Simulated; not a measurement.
# CHClGa+ (triplet): trial inputs and their diagnosis

3 inputs are run for CHClGa+ (triplet) as typed; the log has to tell whether the result can be used and what must change.

The runs use an electronic-structure code, Gaussian basis; the settings change from run to run.

31 further runs of the same task are left out: 3 for a known fault of the program, 15 that didn't finish, 13 set aside as unsound or not needed.

## Step 1: The geometry

The geometry is a PBE0/def2-TZVP stationary point (not a proven minimum) of the parent state, kept for this charge and spin. No spin-orbit coupling is included. The filled d shell of Ga may be among the frozen orbitals whatever the setting's name suggests; the logs give the count.

4 atoms, charge 1, spin multiplicity 3.

Atoms are counted from 1 here; the program's logs count them from 0.

Bond lengths: C1–Ga2 1.935 Å, Ga2–Cl3 2.137 Å, Ga2–H4 1.551 Å. Angles: C1–Ga2–Cl3 115.5°, C1–Ga2–H4 123.6°, Cl3–Ga2–H4 120.9°.

## Step 2: Try 1

Input file in.yaml:

```yaml
crystal:
  periodic: [false, false, false]
  atoms:
    - {symbol: C, position_ang: [0.000000, -1.191151, 1.729045]}
    - {symbol: Ga, position_ang: [0.000000, 0.296335, 0.491689]}
    - {symbol: Cl, position_ang: [0.000000, -0.229904, -1.579353]}
    - {symbol: H, position_ang: [0.000000, 1.781823, 0.936251]}
basis:
  gaussian: {orbitals: cc-pVDZ}
total_charge: 1
magnetization: {spin_polarized: false, initial_magnetization: 2}
correlation: {method: fic_mrcisd_q, electrons: outside_noble_gas, active_space: {window: {electrons: 4, orbitals: 4}, states: [{multiplicity: 3, weights: [1, 1]}], root: 2}}
```

Run with:

```bash
$ dft run in.yaml --threads 1 --pin off --events-out ev --progress --plain --max-ram 2393MiB
```

The log of the run:

```text
Error: the active space averages no state 2, counted from zero
```

Wall time 0.03 s (1 thread of Arm Neoverse V1, shared host).

Diagnosis: The run was refused. The root asked for lies beyond the states averaged. To mend it, average more states or name a lower root.

## Step 3: Try 2

Input file in.yaml:

```yaml
crystal:
  periodic: [false, false, false]
  atoms:
    - {symbol: C, position_ang: [0.300000, 0.346335, 0.791689]}
    - {symbol: Ga, position_ang: [0.000000, 0.296335, 0.491689]}
    - {symbol: Cl, position_ang: [0.000000, -0.229904, -1.579353]}
    - {symbol: H, position_ang: [0.000000, 1.781823, 0.936251]}
basis:
  gaussian: {orbitals: STO-3G}
total_charge: 1
magnetization: {spin_polarized: false, initial_magnetization: 2}
correlation: {method: bccd_t, electrons: outside_noble_gas}
```

Same command.

The log of the run:

```text
Functional definition: HF
  name "HF"
  cite "Fock, Z. Phys. 61, 126 (1930) doi:10.1007/BF01340294"
  parent pbe
  exchange = exact_x
  correlation = 0
364 factors; integrals over basis functions are off by at most 6.0e-5 eV
mean field evaluation 1: about -64336.5968 eV, gradient 1.5e2 eV
mean field evaluation 2: about -64336.7945 eV, gradient 1.5e2 eV
mean field evaluation 4: about -64376.9834 eV, gradient 3.5e1 eV
mean field evaluation 8: about -64385.2292 eV, gradient 6.2e0 eV
mean field evaluation 16: about -64386.0748 eV, gradient 8.3e-3 eV
mean field evaluation 32: about -64385.7679 eV, gradient 4.5e-1 eV
mean field evaluation 64: about -64380.2872 eV, gradient 1.1e1 eV
mean field evaluation 96: about -64378.5870 eV, gradient 5.1e0 eV
mean field evaluation 128: about -64386.0708 eV, gradient 1.1e-1 eV
mean field evaluation 160: about -64383.4902 eV, gradient 2.2e1 eV
mean field evaluation 192: about -64380.0648 eV, gradient 2.5e0 eV
mean field evaluation 224: about -64377.7560 eV, gradient 3.1e0 eV
mean field evaluation 256: about -64369.0814 eV, gradient 1.1e1 eV
mean field evaluation 288: about -64369.4796 eV, gradient 1.1e1 eV
mean field evaluation 320: about -64378.4756 eV, gradient 1.3e1 eV
a density is far from that of the atoms, so the factors are made again for it
393 factors; integrals over basis functions are off by at most 3.2e-5 eV
mean field evaluation 352: about -64385.8884 eV, gradient 2.9e0 eV
mean field evaluation 384: about -64371.0424 eV, gradient 2.5e1 eV
mean field evaluation 416: about -64386.0714 eV, gradient 1.1e-1 eV
mean field evaluation 448: about -64377.1411 eV, gradient 5.7e0 eV
mean field evaluation 480: about -64373.5667 eV, gradient 3.9e1 eV
mean field evaluation 512: about -64372.7962 eV, gradient 8.8e0 eV
mean field evaluation 544: about -64369.7165 eV, gradient 5.1e0 eV
mean field evaluation 576: about -64365.9523 eV, gradient 2.9e1 eV
mean field evaluation 608: about -64376.6624 eV, gradient 1.4e1 eV
mean field evaluation 640: about -64382.1521 eV, gradient 3.5e0 eV
mean field evaluation 672: about -64384.6942 eV, gradient 8.0e0 eV
mean field -64386.07518019 eV, -2366.1446204228 hartree, gradient 3.0e-6 eV, S^2 2.000000; 3 other end points of the search recorded, 0 dependent functions left out
mean field evaluation 704: about -64367.6874 eV, gradient 1.8e1 eV
20 core orbitals not correlated, not the lowest: weight in the atoms' cores, before any rotation towards them, 0.100 or more for the frozen orbitals, at most 0.277 for the correlated occupied ones
reference -64386.07518019 eV, -2366.1446204228 hartree; 8, 6 occupied and 5, 7 virtual orbitals, 393 factors
second order -1.21545302 eV of doubles, -0.05621167 eV of singles
cycle   1  -1.50404224 eV  change   -2.3e-1 eV  update   4.6e-2
cycle   2  -1.60469695 eV  change   -1.0e-1 eV  update   2.1e-2
cycle   3  -1.61959606 eV  change   -1.5e-2 eV  update   1.0e-2
cycle   4  -1.61753257 eV  change    2.1e-3 eV  update   5.1e-3
cycle   5  -1.61689168 eV  change    6.4e-4 eV  update   2.3e-3
cycle   6  -1.61705544 eV  change   -1.6e-4 eV  update   1.2e-3
cycle   7  -1.61717780 eV  change   -1.2e-4 eV  update   7.1e-4
cycle   8  -1.61733784 eV  change   -1.6e-4 eV  update   4.0e-4
cycle   9  -1.61733764 eV  change    2.0e-7 eV  update   2.5e-4
cycle  10  -1.61728778 eV  change    5.0e-5 eV  update   1.4e-4
cycle  11  -1.61726741 eV  change    2.0e-5 eV  update   7.5e-5
cycle  12  -1.61726576 eV  change    1.7e-6 eV  update   3.4e-5
cycle  13  -1.61726701 eV  change   -1.2e-6 eV  update   2.1e-5
cycle  14  -1.61725982 eV  change    7.2e-6 eV  update   1.3e-5
perturbative correction -0.02692815 eV, -0.0009895914 hartree
Total energy: -64387.71936817 eV, -2366.2050432164 hartree
```

Wall time 3.8 s (1 thread of Arm Neoverse V1, shared host).

Diagnosis: The run converged, which proves nothing about the input. One atom lies on top of another. The shortest distance is 0.43 Å, against 1.55 Å in the geometry of step 1. Its energy belongs to another geometry. Fix: restore its position.

## Step 4: Try 3

Input file in.yaml:

```yaml
crystal:
  periodic: [false, false, false]
  atoms:
    - {symbol: C, position_ang: [0.000000, -1.191151, 1.729045]}
    - {symbol: Ga, position_ang: [0.000000, 0.296335, 0.491689]}
    - {symbol: Cl, position_ang: [0.000000, -0.229904, -1.579353]}
    - {symbol: H, position_ang: [0.000000, 1.781823, 0.936251]}
basis:
  gaussian: {orbitals: "6-31G*", point_charges: [{charge: 1.00, position_ang: [3.841, 0.616, -0.059]}]}
total_charge: 1
magnetization: {spin_polarized: false, initial_magnetization: 2}
correlation: {active_space: {window: {electrons: 4, orbitals: 4}, states: [{multiplicity: 3, irrep: E1u, weights: [1]}]}}
```

Launched as before.

The log of the run:

```text
Functional definition: HF
  name "HF"
  cite "Fock, Z. Phys. 61, 126 (1930) doi:10.1007/BF01340294"
  parent pbe
  exchange = exact_x
  correlation = 0
1201 factors; integrals over basis functions are off by at most 2.3e-7 eV
mean field evaluation 1: about -65855.8629 eV, gradient 2.8e1 eV
mean field evaluation 2: about -65855.9143 eV, gradient 2.8e1 eV
mean field evaluation 4: about -65859.4704 eV, gradient 1.3e1 eV
mean field evaluation 8: about -65860.6739 eV, gradient 1.2e0 eV
mean field evaluation 16: about -65860.6994 eV, gradient 2.5e-4 eV
mean field evaluation 32: about -65860.4382 eV, gradient 7.5e-1 eV
mean field evaluation 64: about -65847.6859 eV, gradient 2.5e1 eV
mean field evaluation 96: about -65860.6994 eV, gradient 3.1e-4 eV
mean field -65860.69941322 eV, -2420.3360614503 hartree, gradient 4.6e-6 eV, S^2 2.000000; 6 other end points of the search recorded, 0 dependent functions left out
reference -65860.69941322 eV, -2420.3360614503 hartree; 28, 26 occupied and 43, 45 virtual orbitals, 1201 factors
Error: the irrep E1u is not accepted for these orbitals, which take A, or 1 to 1
```

Wall time 5 s (1 thread of Arm Neoverse V1, shared host).

Diagnosis: The run stopped with an error. The symmetry label isn't in the molecule's group. Cure: name an irrep that the log lists.

## Step 5: Summary

```
try                   level                ended                                               cause    time
  1   MRCISD+Q(4,4)/cc-pVDZ              refused  the root asked for lies beyond the states averaged  0.03 s
  2  BCCD(T) on ROHF/STO-3G            converged                     one atom lies on top of another   3.8 s
  3      CASSCF(4,4)/6-31G*  stopped by an error    the symmetry label isn't in the molecule's group     5 s
```

1 refused, 1 converged, 1 stopped by an error. The input that converges on a wrong geometry or spin is the dangerous one: no error points at it, so geometry and ⟨S²⟩ have to be checked.
